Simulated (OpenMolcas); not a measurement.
# Au⁶⁺: CASSCF and CASPT2 terms and fine-structure levels

Which level of Au⁶⁺ lies lowest, and where do the others fall? The reference wave functions come first, then spin-orbit coupling, then second-order correlation under several settings.

Method: state-averaged CASSCF and CASPT2, spin-orbit coupling by RASSI with atomic mean-field integrals. Code: OpenMolcas 26.06.

## (1) The system

- Species: Au⁶⁺ (gold, Z = 79, 73 electrons)
- Basis: ANO-RCC-VTZP [8s7p5d3f1g], 84 functions
- Scalar Hamiltonian: DKH2, point nucleus
- Inactive shells: 1s 2s 2p 3s 3p 3d 4s 4p 4d 4f 5s 5p
- Active space: 5 electrons in 5 orbitals (5d)
- Some configurations of this space: 5d⁵

Outer shells as boxes (Hund's rule):

5d5
```
5d [↑ ][↑ ][↑ ][↑ ][↑ ]
```

The work runs as a chain of OpenMolcas steps in one folder; each step below is one input file. Labels, J, g values, rates, χT and fits are worked out afterwards by a script from the matrices that RASSI stores.

## (2) GATEWAY and SEWARD: basis and integrals

Input file a.inp:

```
&GATEWAY
Coord
1

Au 0.0 0.0 0.0
Basis=ANO-RCC-VTZP
Group=XYZ
NoMove
AngMom=0.0 0.0 0.0
AMFI
&SEWARD
```

The run is started by

```
OMP_NUM_THREADS=1 MOLCAS_MEM=2252 MOLCAS_PROJECT=a pymolcas a.inp > a.log
```

The log of the run:

```text
Basis set label: AU.ANO-RCC...8S7P5D3F1G.

      Electronic valence basis set:
      ------------------
      Associated Effective Charge  79.000000 au
      Associated Actual Charge     79.000000 au
      Nuclear Model: Point charge

      Shell  nPrim  nBasis  Cartesian Spherical Contaminant
         s      24       8        X
         p      21       7        X
         d      15       5                 X
         f      11       3                 X
         g       4       1                 X
                  Relativistic Douglas-Kroll-Hess integrals:
                    - DKH order of Hamiltonian: 2
                    - DKH order of Properties : 0
                  Atomic mean-field integrals
```

## (3) Reference wave functions, sextets of even parity, 1 root

Input file a.inp:

```
&RASSCF
FileOrb=start.orb
Symmetry=1
Spin=6
nActEl=5 0 0
Inactive=15 19
Ras2=5 0
CIRoot=1 1 1
SDav=1
CIMx=300
Iter=120 100
PrWF=0.3
OrbListing=Nothing
MaxOrb=0
Atom
>>> COPY $Project.JobIph JOB001
```

The run is started by

```
OMP_NUM_THREADS=1 MOLCAS_MEM=2252 MOLCAS_PROJECT=a pymolcas a.inp > a.log
```

start.orb holds the contracted functions of the basis, ordered by shell, or the orbitals of the step before.

The log of the run, shortened:

```text
[...]
      Number of active orbitals                  5
[...]
      Spin quantum number                      2.5
[...]
      Active orbitals                            5   0
[...]
      Number of CSFs                             1
      Number of root(s) required                 1
[...]
      Convergence after  4 iterations
[...]
      Natural orbitals and occupation numbers for root  1
      sym 1:   1.000000   1.000000   1.000000   1.000000   1.000000
::    RASSCF root number  1 Total energy: -18984.94753780
```

## (4) Reference wave functions, quartets of even parity, 24 roots

Input file a.inp:

```
&RASSCF
FileOrb=start.orb
Symmetry=1
Spin=4
nActEl=5 0 0
Inactive=15 19
Ras2=5 0
CIRoot=24 24 1
SDav=24
CIMx=300
Iter=120 100
PrWF=0.3
OrbListing=Nothing
MaxOrb=0
Atom
CIOnly
>>> COPY $Project.JobIph JOB002
```

The run is started by

```
OMP_NUM_THREADS=1 MOLCAS_MEM=2252 MOLCAS_PROJECT=a pymolcas a.inp > a.log
```

The log of the run, shortened:

```text
[...]
      Number of active orbitals                  5
[...]
      Spin quantum number                      1.5
[...]
      Active orbitals                            5   0
[...]
      Number of CSFs                            24
      Number of root(s) required                24
[...]
      Natural orbitals and occupation numbers for root  1
      sym 1:   1.000000   1.000000   1.000000   1.000000   1.000000
      Natural orbitals and occupation numbers for root  2
      sym 1:   1.000000   1.000000   1.000000   1.000000   1.000000
      Natural orbitals and occupation numbers for root  3
      sym 1:   1.000000   1.000000   1.000000   1.000000   1.000000
::    RASSCF root number  1 Total energy: -18984.80152819
::    RASSCF root number  2 Total energy: -18984.80152819
::    RASSCF root number  3 Total energy: -18984.80152819
[...]
::    RASSCF root number 21 Total energy: -18984.70538020
::    RASSCF root number 22 Total energy: -18984.70538020
::    RASSCF root number 23 Total energy: -18984.70538020
::    RASSCF root number 24 Total energy: -18984.70538020
```

CIOnly: the orbitals of an earlier block are kept, and only the CI is solved.

## (5) Reference wave functions, doublets of even parity, 75 roots

Input file a.inp:

```
&RASSCF
FileOrb=start.orb
Symmetry=1
Spin=2
nActEl=5 0 0
Inactive=15 19
Ras2=5 0
CIRoot=75 75 1
SDav=75
CIMx=300
Iter=120 100
PrWF=0.3
OrbListing=Nothing
MaxOrb=0
Atom
CIOnly
>>> COPY $Project.JobIph JOB003
```

The log of the run, shortened:

```text
[...]
      Number of active orbitals                  5
[...]
      Spin quantum number                      0.5
[...]
      Active orbitals                            5   0
[...]
      Number of CSFs                            75
      Number of root(s) required                75
[...]
      Natural orbitals and occupation numbers for root  1
      sym 1:   1.000000   1.000000   1.000000   1.000000   1.000000
      Natural orbitals and occupation numbers for root  2
      sym 1:   1.000000   1.000000   1.000000   1.000000   1.000000
      Natural orbitals and occupation numbers for root  3
      sym 1:   1.000000   1.000000   1.000000   1.000000   1.000000
::    RASSCF root number  1 Total energy: -18984.73751250
::    RASSCF root number  2 Total energy: -18984.73751250
::    RASSCF root number  3 Total energy: -18984.73751250
[...]
::    RASSCF root number 27 Total energy: -18984.68854468
::    RASSCF root number 28 Total energy: -18984.68854468
::    RASSCF root number 29 Total energy: -18984.68854468
::    RASSCF root number 30 Total energy: -18984.68854468
```

CIOnly: the orbitals of an earlier block are kept, and only the CI is solved.

## (6) State interaction with spin-orbit coupling

Input file a.inp:

```
&RASSI
NrOfJobIphs=3 1 24 58
1
1 2 3 4 5 6 7 8 9 10 11 12 13 14 15 16 17 18 19 20 21 22 23 24
1 2 3 4 5 6 7 8 9 10 11 12 13 14 15 16 17 18 19 20 21 22 23 24 25 26 27
28 29 30 31 32 33 34 35 36 37 38 39 40 41 42 43 44 45 46 47 48 49 50 51
52 53 54 55 56 57 58
IphNames
JOB001
JOB002
JOB003
EJob
SpinOrbit
DIPRint=1.0
SOCoupling=1000.0
Subsets=2
MEES
Property=10
'ANGMOM' 1 'ANGMOM' 2 'ANGMOM' 3 'MLTPL  1' 1 'MLTPL  1' 2 'MLTPL  1' 3
'AMFI' 1 'AMFI' 2 'AMFI' 3 'MLTPL  2' 6
SOProperty=3
'ANGMOM' 1 'ANGMOM' 2 'ANGMOM' 3
```

The log of the run:

```text
SPIN-FREE ENERGIES:
  (Shifted by EMIN (a.u.) =     -18984.9475378042)

 SF State       Relative EMIN(au)   Rel lowest level(eV)    D:o, cm**(-1)      L_eff

     1             0.0000000000        0.0000000000              0.0000         0.0
     2             0.1460096188        3.9731241327          32045.4073         4.0
     3             0.1460096188        3.9731241327          32045.4073         4.0
     4             0.1460096188        3.9731241327          32045.4073         4.0
     5             0.1460096188        3.9731241327          32045.4073         4.0
     6             0.1460096188        3.9731241327          32045.4073         4.0
     7             0.1460096188        3.9731241327          32045.4073         4.0
     8             0.1460096188        3.9731241327          32045.4073         4.0
     9             0.1460096188        3.9731241327          32045.4073         4.0
    10             0.1460096188        3.9731241327          32045.4073         4.0
    11             0.1713873494        4.6636873621          37615.1753         1.0
    12             0.1713873494        4.6636873621          37615.1753         1.0
    13             0.1713873494        4.6636873621          37615.1753         1.0
    14             0.1790357357        4.8718105564          39293.8021         2.0
    15             0.1790357357        4.8718105564          39293.8021         2.0
    16             0.1790357357        4.8718105564          39293.8021         2.0
    17             0.1790357357        4.8718105564          39293.8021         2.0
    18             0.1790357357        4.8718105564          39293.8021         2.0
    26             0.2100253066        5.7150797380          46095.2267         6.0
    27             0.2100253066        5.7150797380          46095.2267         6.0
    28             0.2100253066        5.7150797380          46095.2267         6.0
    29             0.2100253066        5.7150797380          46095.2267         6.0
    30             0.2100253066        5.7150797380          46095.2267         6.0
    31             0.2100253066        5.7150797380          46095.2267         6.0
    32             0.2100253066        5.7150797380          46095.2267         6.0
    33             0.2100253066        5.7150797380          46095.2267         6.0
    34             0.2100253066        5.7150797380          46095.2267         6.0
    35             0.2100253066        5.7150797380          46095.2267         6.0
    36             0.2100253066        5.7150797380          46095.2267         6.0
    37             0.2100253066        5.7150797380          46095.2267         6.0
    38             0.2100253066        5.7150797380          46095.2267         6.0
    39             0.2395058868        6.5172871927          52565.4662         2.0
    40             0.2395058868        6.5172871927          52565.4662         2.0
    41             0.2395058868        6.5172871927          52565.4662         2.0
    42             0.2395058868        6.5172871927          52565.4662         2.0
    43             0.2395058868        6.5172871927          52565.4662         2.0
    23             0.2421575999        6.5894439845          53147.4500         3.0
    24             0.2421575999        6.5894439845          53147.4500         3.0
    25             0.2421575999        6.5894439845          53147.4500         3.0
    19             0.2421575999        6.5894439845          53147.4500         3.0
Eigenvalues of complex Hamiltonian:
   -----------------------------------
  (Shifted by EMIN (a.u.) =     -18984.9475378042)

 SO State       Relative EMIN(au)   Rel lowest level(eV)    D:o, cm**(-1)     J-value

     1            -0.0329185074        0.0000000000              0.0000         2.0
     2            -0.0329185074        0.0000000001              0.0000         2.2
     3            -0.0329185074        0.0000000000              0.0000         1.9
     4            -0.0329185074        0.0000000000              0.0000         1.9
     5            -0.0329185074        0.0000000001              0.0000         2.2
     6            -0.0329185074        0.0000000000              0.0000         1.4
     7             0.0702942884        2.8085632516          22652.5903         2.3
     8             0.0702942883        2.8085632509          22652.5903         1.5
     9             0.0702942884        2.8085632516          22652.5903         2.3
    10             0.0702942883        2.8085632512          22652.5903         2.0
    11             0.0702942883        2.8085632512          22652.5903         2.0
    12             0.0702942883        2.8085632509          22652.5903         1.5
    13             0.1086223493        3.8515229229          31064.6274         2.6
    14             0.1086223493        3.8515229228          31064.6274         2.0
    15             0.1086223493        3.8515229234          31064.6274         3.3
    16             0.1086223493        3.8515229234          31064.6274         3.3
    17             0.1086223493        3.8515229228          31064.6274         1.9
    18             0.1086223493        3.8515229229          31064.6274         2.8
    19             0.1086223493        3.8515229232          31064.6274         3.0
    20             0.1086223493        3.8515229232          31064.6274         3.0
    21             0.1149420773        4.0234914807          32451.6473         0.9
    22             0.1149420773        4.0234914807          32451.6473         0.9
    23             0.1149420773        4.0234914813          32451.6473         1.3
    24             0.1149420773        4.0234914813          32451.6473         1.3
    25             0.1154111718        4.0362561932          32554.6017         3.7
    26             0.1154111718        4.0362561932          32554.6017         4.5
    27             0.1154111718        4.0362561932          32554.6017         4.0
    28             0.1154111718        4.0362561932          32554.6017         5.0
    29             0.1154111718        4.0362561931          32554.6017         4.3
    30             0.1154111718        4.0362561932          32554.6017         4.5
    31             0.1154111718        4.0362561931          32554.6017         3.9
    32             0.1154111718        4.0362561931          32554.6017         4.1
    33             0.1154111718        4.0362561931          32554.6017         4.6
    34             0.1154111718        4.0362561931          32554.6017         4.2
    35             0.1154111718        4.0362561931          32554.6017         4.8
    36             0.1154111718        4.0362561932          32554.6017         5.0
    37             0.1228220112        4.2379154080          34181.0929         2.1
    38             0.1228220112        4.2379154080          34181.0929         2.1
    39             0.1228220112        4.2379154079          34181.0929         1.4
    40             0.1228220112        4.2379154079          34181.0929         1.4
    41             0.1228220113        4.2379154082          34181.0929         2.3
Weights of the five most important spin-orbit-free states for each spin-orbit state.

 SO State  Total energy (au)           Spin-free states, spin, and weights
 -------------------------------------------------------------------------------------------------------
    1        -0.032919       1 2.5  0.8039   13 1.5  0.0603   12 1.5  0.0546   11 1.5  0.0457   41 0.5  0.0057
    2        -0.032919       1 2.5  0.8039   11 1.5  0.0740   12 1.5  0.0680   13 1.5  0.0186   40 0.5  0.0059
    3        -0.032919       1 2.5  0.8039   13 1.5  0.0744   12 1.5  0.0523   11 1.5  0.0339   43 0.5  0.0047
    4        -0.032919       1 2.5  0.8039   13 1.5  0.0722   12 1.5  0.0554   11 1.5  0.0330   41 0.5  0.0054
    5        -0.032919       1 2.5  0.8039   11 1.5  0.0780   12 1.5  0.0707   13 1.5  0.0120   40 0.5  0.0054
    6        -0.032919       1 2.5  0.8039   13 1.5  0.0837   11 1.5  0.0566   12 1.5  0.0203   39 0.5  0.0066
    7         0.070294      48 0.5  0.0883    1 2.5  0.0742   47 0.5  0.0569    3 1.5  0.0503    6 1.5  0.0465
    8         0.070294      44 0.5  0.0879    1 2.5  0.0742   46 0.5  0.0702   42 0.5  0.0509    5 1.5  0.0495
    9         0.070294      48 0.5  0.0888    1 2.5  0.0742   47 0.5  0.0576    3 1.5  0.0499    6 1.5  0.0465
   10         0.070294       1 2.5  0.0742   49 0.5  0.0702   50 0.5  0.0624    8 1.5  0.0558   41 0.5  0.0546
   11         0.070294       1 2.5  0.0742   49 0.5  0.0701   50 0.5  0.0630    8 1.5  0.0560   41 0.5  0.0530
   12         0.070294      44 0.5  0.0881    1 2.5  0.0742   46 0.5  0.0694    4 1.5  0.0502   42 0.5  0.0499
```

These steps: 21 s of run time, 1 thread of Arm Neoverse V1, shared host.

The roots that group into whole terms:

```tsv
configuration	term	E (cm⁻¹)
5d⁵	⁶S	0.0
5d⁵	⁴G	32045
5d⁵	⁴P	37615
5d⁵	⁴D	39294
5d⁵	²I	46095
5d⁵	²D(1)	52565
5d⁵	⁴F	53147
5d⁵	²F(1)	53736
5d⁵	²H	56842
5d⁵	²G	57486
5d⁵	²F(2)	61628
```

Fine-structure levels, from the RASSI matrices grouped by J:

```tsv
Configuration	Term	J	E (cm⁻¹)	g	Leading %
5d⁵	⁶S	5/2	0.0	1.910	80
5d⁵	⁴G	5/2	22653	1.028	30
5d⁵	⁴G	7/2	31065	1.100	60
5d⁵	⁴D	3/2	32452	1.363	44
5d⁵	⁴G	11/2	32555	1.208	71
5d⁵	⁴G	5/2	34181	1.098	39
5d⁵	⁴G	9/2	34989	1.169	80
5d⁵	⁴P	1/2	37983	1.889	66
5d⁵	⁴D	7/2	43015	1.285	62
5d⁵	⁴D	5/2	44943	1.263	29
5d⁵	²I	11/2	48227	1.013	69
5d⁵	⁴D	1/2	49679	0.718	72
5d⁵	⁴D	3/2	51273	1.318	43
5d⁵	⁴F	7/2	51438	1.140	30
5d⁵	²G	9/2	52981	1.160	46
5d⁵	²I	13/2	53320	1.077	100
5d⁵	⁴F	3/2	53939	0.719	49
5d⁵	²F(2)	5/2	56519	1.032	27
5d⁵	²H	9/2	62391	1.097	55
5d⁵	⁴F	5/2	63433	1.095	36
5d⁵	²G	7/2	65164	1.014	56
```

The table of levels holds 21 of 31 computed; the rest, higher up, is left out.

Orbitals of the lowest block:

```tsv
shell	space	energy (hartree)	mean occupation	⟨r²⟩ (bohr²)
1s	inactive	-2979.2526	2.000	0.000362
2s	inactive	-534.3758	2.000	0.00591
2p	inactive	-464.8895	6.000	0.00497
3s	inactive	-131.1608	2.000	0.0385
3p	inactive	-110.5308	6.000	0.0394
3d	inactive	-87.3171	10.000	0.0329
4s	inactive	-32.3734	2.000	0.187
4p	inactive	-25.4493	6.000	0.212
4d	inactive	-16.7292	10.000	0.242
4f	inactive	-7.0686	14.000	0.293
5s	inactive	-7.8578	2.000	0.959
5p	inactive	-5.8330	6.000	1.21
5d	RAS2		5.000	1.91
```

Transitions at CASSCF energies (vacuum wavelengths; branching counts decays inside the model space alone):

```tsv
upper	lower	type	λ (nm)	A (s-1)	branching %
5d⁵ ⁴D_3/2	5d⁵ ⁶S_5/2	M1	195	8.64e+01	59.5
5d⁵ ⁴D_5/2	5d⁵ ⁶S_5/2	M1	222.5	8.71e+01	58.3
5d⁵ ⁴G_5/2	5d⁵ ⁶S_5/2	M1	292.6	6.76e+01	57.3
5d⁵ ⁴D_3/2	5d⁵ ⁶S_5/2	M1	308.2	1.46e+02	93.1
5d⁵ ⁴F_5/2	5d⁵ ⁴G_7/2	M1	308.9	6.32e+01	23.9
5d⁵ ²H_9/2	5d⁵ ⁴G_7/2	M1	319.2	4.20e+01	20.5
5d⁵ ⁴F_3/2	5d⁵ ⁴G_5/2	M1	319.6	7.80e+01	39.9
5d⁵ ²G_7/2	5d⁵ ⁴G_9/2	M1	331.4	2.68e+01	49.8
5d⁵ ²H_9/2	5d⁵ ⁴G_11/2	M1	335.2	4.07e+01	19.9
5d⁵ ⁴F_5/2	5d⁵ ⁴G_5/2	M1	341.9	4.97e+01	18.8
5d⁵ ²H_9/2	5d⁵ ⁴G_9/2	M1	364.9	9.93e+01	48.4
5d⁵ ⁴G_5/2	5d⁵ ⁶S_5/2	M1	441.5	7.70e+01	100.0
5d⁵ ²F_5/2(2)	5d⁵ ⁴G_5/2	M1	447.7	1.62e+02	70.7
5d⁵ ⁴D_5/2	5d⁵ ⁴G_5/2	M1	448.6	3.36e+01	22.5
5d⁵ ²G_9/2	5d⁵ ⁴G_7/2	M1	456.3	1.93e+01	42.4
5d⁵ ⁴F_3/2	5d⁵ ⁴D_3/2	M1	465.4	9.33e+01	47.7
5d⁵ ²G_9/2	5d⁵ ⁴G_11/2	M1	489.6	1.94e+01	42.8
5d⁵ ⁴F_5/2	5d⁵ ⁴D_5/2	M1	540.8	6.07e+01	22.9
5d⁵ ⁴F_7/2	5d⁵ ⁴G_9/2	M1	608	2.17e+01	74.9
5d⁵ ²I_11/2	5d⁵ ⁴G_11/2	M1	638.1	4.45e+01	83.9
5d⁵ ⁴F_5/2	5d⁵ ⁴F_7/2	M1	833.6	3.25e+01	12.3
5d⁵ ⁴G_5/2	5d⁵ ⁴G_5/2	M1	867.4	4.99e+01	42.3
```

No electric-quadrupole rates were computed, so the branching of forbidden lines counts M1 decays alone.

[end of part 1 of 3]
